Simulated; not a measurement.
# HfH2 and its elements: formation energy from the elements from a Python script

Is HfH2 stable against its elements? Aim: a formation energy from the elements, for HfH2 and its elements, run from a script.

Computed with an electronic-structure code, driven from Python. Level of theory: DFT PBEsol, plane waves, PAW.

### 1 The structure

HfH2 I4/mmm: The structure is tetragonal, space group I4/mmm (No. 139). Conventional cell: a = 3.478 Å, b = 3.478 Å, c = 4.361 Å, α = 90.00°, β = 90.00°, γ = 90.00°. Hf (site symmetry 4/mmm) has 8 H at 2.05 Å as nearest neighbours. H (site symmetry -4m2) is surrounded by 4 Hf at 2.05 Å.

Hf P6_3/mmc: Symmetry: P6_3/mmc, No. 194, hexagonal system. The conventional cell has a = 3.197 Å, b = 3.197 Å, c = 5.058 Å, α = 90.00°, β = 90.00°, γ = 120.00°. Hf (site symmetry -6m2) is surrounded by 12 Hf at 3.13 to 3.20 Å.

H in a box: It takes space group Pmmm (No. 47, orthorhombic). Conventional cell: a = 9.000 Å, b = 9.500 Å, c = 10.000 Å, α = 90.00°, β = 90.00°, γ = 90.00°. H (site symmetry mm2) has 1 H at 0.75 Å as nearest neighbours.

No structure file is read: the coordinates are typed or built in the script.

### 2 The script

Contents of hfh2.py:

```python
# -*- coding: utf-8 -*-
"""Heat of formation of HfH2 at zero temperature, after relaxing cells and atoms."""

from collections import Counter
import csv

import dft as az
import numpy as np

TOLERANCE = 1e-08
FUNCTIONAL = "pbesol"
CUTOFF_EV = 460
KSPACING = 0.26
FILLING = "fermi_dirac"
WIDTH_EV = 0.05

PHASES = {
    "HfH2": (
        [(-1.739, 1.739, 2.1805), (1.739, -1.739, 2.1805), (1.739, 1.739, -2.1805)],
        [
            ("Hf", (0.0, 0.0, 0.0)),
            ("H", (0.75, 0.25, 0.5)),
            ("H", (0.25, 0.75, 0.5)),
        ],
    ),
    "Hf": (
        [(3.1967, 0.0, 0.0), (-1.59835, 2.76842341, 0.0), (0.0, 0.0, 5.0578)],
        [
            ("Hf", (1 / 3, 2 / 3, 0.25)),
            ("Hf", (2 / 3, 1 / 3, 0.75)),
        ],
    ),
    "H2": (
        [(9.0, 0.0, 0.0), (0.0, 9.5, 0.0), (0.0, 0.0, 10.0)],
        [
            ("H", (0.5, 0.5, 0.4625)),
            ("H", (0.5, 0.5, 0.5375)),
        ],
    ),
}


def build(vectors, sites):
    crystal = az.Crystal(lattice=az.Lattice.of(vectors))
    for symbol, position in sites:
        crystal = crystal.atom(symbol, position)
    return crystal

GASES = {"H2"}


def solve(name, crystal):
    calc = (
        crystal.calculation()
        .accuracy("medium")
        .scf(tolerance=TOLERANCE, self_checks="high")
        .functional(FUNCTIONAL)
        .basis(CUTOFF_EV)
        .kpoints(spacing=KSPACING)
        .occupations(FILLING, width=WIDTH_EV)
        .stress()
    )
    if name in GASES:
        return calc.kpoints(1, 1, 1).relax(force_tolerance=0.02).run(threads=1, backend="cpu")
    calc = calc.relax(force_tolerance=0.02, cell=True)
    return calc.run(threads=1, backend="cpu")


def counts(outcome):
    return Counter(site.symbol for site in outcome.lattice.sites)

def formation_energy(outcome, mu):
    n = counts(outcome)
    return (outcome.report["energy_sigma0_ev"] - sum(k * mu[element] for element, k in n.items())) / sum(n.values())


def volume_per_atom(outcome):
    return abs(np.linalg.det(outcome.lattice.cell_ang)) / len(outcome.lattice.sites)

phases = {name: build(*cell) for name, cell in PHASES.items()}

done = {name: solve(name, crystal) for name, crystal in phases.items()}

# energy of one atom in its reference phase
references = {"Hf": "Hf", "H": "H2"}
mu = {element: done[name].report["energy_sigma0_ev"] / len(done[name].lattice.sites) for element, name in references.items()}

target = done["HfH2"]
heat = formation_energy(target, mu)
rows = [(name, len(o.lattice.sites), volume_per_atom(o), formation_energy(o, mu)) for name, o in done.items()]
with open("formation.csv", "w", newline="") as handle:
    writer = csv.writer(handle)
    writer.writerow(["phase", "atoms", "V (A^3/atom)", "E_form (eV/atom)"])
    writer.writerows([round(v, 4) if isinstance(v, float) else v for v in row] for row in rows)
print(open("formation.csv").read())
# gas references are bare DFT energies, without zero-point or fitted corrections
```

### 3 The input behind the calls

The package turns the script's settings into the engine's input (first run):

```yaml
crystal:
  lattice:
    - [-1.739, 1.739, 2.1805]
    - [1.739, -1.739, 2.1805]
    - [1.739, 1.739, -2.1805]
  atoms:
    - { symbol: Hf, position: [0.0, 0.0, 0.0] }
    - { symbol: H, position: [0.75, 0.25, 0.5] }
    - { symbol: H, position: [0.25, 0.75, 0.5] }
accuracy: medium
basis:
  ecutwfc: 460.0
kpoints:
  mp_grid:
    kspacing: 0.26
hamiltonian:
  xc: pbesol
scf:
  self_checks: high
  convergence:
    dr2_threshold: 1.0e-08
  occupations:
    method: fermi_dirac
    width: 0.05
relax:
  f_tol: 0.02
  cell: {}
output:
  stress: true
```

### 4 Running it

Command:

```sh
$ python hfh2.py
```

The program printed:

```text
DeckWarning: relax.cell: scf.convergence.dr2_threshold = 1e-8 eV is looser than the 3e-10 eV advised for a relaxation that steers and ends on the stress (1e-10 eV for each atom of the cell: 3). What an SCF threshold leaves in a stress goes as its square root, and in the free energy as the threshold itself, and one [...]
DeckWarning: relax.cell: scf.convergence.dr2_threshold = 1e-8 eV is looser than the 2e-10 eV advised for a relaxation that steers and ends on the stress (1e-10 eV for each atom of the cell: 2). What an SCF threshold leaves in a stress goes as its square root, and in the free energy as the threshold itself, and one [...]
DeckWarning: output.stress: scf.convergence.dr2_threshold = 1e-8 eV is looser than the 2e-10 eV advised for a printed stress (1e-10 eV for each atom of the cell: 2). What an SCF threshold leaves in a stress goes as its square root, and in the free energy as the threshold itself, and one threshold admits the most on a [...]
phase,atoms,V (A^3/atom),E_form (eV/atom)
HfH2,3,8.477,-0.58
Hf,2,21.5819,0.0
H2,2,427.5,0.0
```

(Warnings from the package without file and line, shortened.)

It took 27 s on 1 thread of Arm Neoverse V2, shared host; peak memory 0.58 GiB.

### 5 Inputs of later runs

The engine's inputs for the other runs:

Run 2, against run 1:

```diff
@@ -3,3 +3,3 @@
-    - [-1.739, 1.739, 2.1805]
-    - [1.739, -1.739, 2.1805]
-    - [1.739, 1.739, -2.1805]
+    - [3.1967, 0.0, 0.0]
+    - [-1.59835, 2.76842341, 0.0]
+    - [0.0, 0.0, 5.0578]
@@ -7,3 +7,2 @@
-    - { symbol: Hf, position: [0.0, 0.0, 0.0] }
-    - { symbol: H, position: [0.75, 0.25, 0.5] }
-    - { symbol: H, position: [0.25, 0.75, 0.5] }
+    - { symbol: Hf, position: [0.3333333333333333, 0.6666666666666666, 0.25] }
+    - { symbol: Hf, position: [0.6666666666666666, 0.3333333333333333, 0.75] }
```

Run 3, against run 1:

```diff
@@ -3,3 +3,3 @@
-    - [-1.739, 1.739, 2.1805]
-    - [1.739, -1.739, 2.1805]
-    - [1.739, 1.739, -2.1805]
+    - [9.0, 0.0, 0.0]
+    - [0.0, 9.5, 0.0]
+    - [0.0, 0.0, 10.0]
@@ -7,3 +7,2 @@
-    - { symbol: Hf, position: [0.0, 0.0, 0.0] }
-    - { symbol: H, position: [0.75, 0.25, 0.5] }
-    - { symbol: H, position: [0.25, 0.75, 0.5] }
+    - { symbol: H, position: [0.5, 0.5, 0.4625] }
+    - { symbol: H, position: [0.5, 0.5, 0.5375] }
@@ -15 +14 @@
-    kspacing: 0.26
+    grid: [1, 1, 1]
@@ -27 +25,0 @@
-  cell: {}
```

Lines on the test bed's own set-up are left out of the output.

A comment line of the script is reworded here; the code is as run.

### 6 The runs side by side

From the records of these 3 runs:

```
run          system  space group at the end  k spacing     k mesh  energy (eV/atom)  from the elements (meV/atom)  pressure (GPa)  gap on the mesh (eV)  SCF cycles in all  CPU time (s)
  1  HfH2 (3 atoms)                  I4/mmm       0.26    not set        -5210.3302                        -580.0            0.01                  0.00                 33            11
  2    Hf (2 atoms)                P6_3/mmc       0.26    not set       -15598.0294                           0.0            0.01                  0.00                 33            11
  3     H (2 atoms)                    Pmmm    not set  [1, 1, 1]          -15.6105                           0.0            0.00                  9.93                 11           3.6
```

Energies are extrapolated to zero smearing width, as in the script. Totals carry meaning only in balanced differences at one level of theory.

### 7 Path of the relaxation of run 1

The steps of the relaxation:

```
step  E - E(step 1) (eV/cell)  largest force component (eV/Å)  pressure (GPa)  volume (Å³)
   1                   0.0000                          0.0000           -5.12        26.38
   2                   0.0391                          0.0000           11.76        23.80
   3                  -0.0164                          0.0000           -0.51        25.52
   4                  -0.0166                          0.0000            0.03        25.43
   5                  -0.0161                          0.0000            0.01        25.43
```

Step 1 is the start. Step 5 repeats the geometry before it on a plane-wave basis chosen anew for that cell, so its energy need not be comparable with the rows above. Step 2 was tried and not accepted.

Lengths and angles in the start's conventional setting:

|  | before | after | change |
| --- | --- | --- | --- |
| a (Å) | 3.478 | 3.455 | -0.7 % |
| b (Å) | 3.478 | 3.455 | -0.7 % |
| c (Å) | 4.361 | 4.261 | -2.3 % |
| volume (Å³/atom) | 8.79 | 8.48 | -3.6 % |
| shortest distance (Å) | 2.053 | 2.030 | -1.1 % |
| space group (0.01 Å) | I4/mmm | I4/mmm | same |

The run keeps the 16 symmetry operations of the start, so it could not have lowered the symmetry.

### 8 The relaxation of run 3, step by step

The steps of the relaxation:

| step | E - E(step 1) (eV/cell) | largest force component (eV/Å) |
| --- | --- | --- |
| 1 | 0.0000 | 0.2835 |
| 2 | -0.0012 | 0.0149 |

Step 1 is the start.

### 9 Results

| quantity | value |
| --- | --- |
| runs compared | 3 |
| energy of HfH2 (run 1) from the elements | -580 meV/atom |

What this shows: HfH2 lies 580 meV/atom below its elements, which says nothing yet of competing compounds. In run 1, over 2 moves the cell shrank by 3.6 % in volume, and the space group stayed I4/mmm. Run 3: After 1 move the largest shift is 0.004 Å. The start was already close to the minimum. Caveats:
- Spin is left out of this run.
- For the metals among these cells the mesh is coarse, so their volumes and pressures are rough.
- Spin-orbit coupling, which matters for elements this heavy, is left out.
- The compound is the structure given, not necessarily its lowest; energies are at zero temperature, with no correction for gases. A semilocal functional's error on such energies is often 0.05 to 0.1 eV an atom, and 0.1 to 0.3 eV against gases such as O2 or F2.
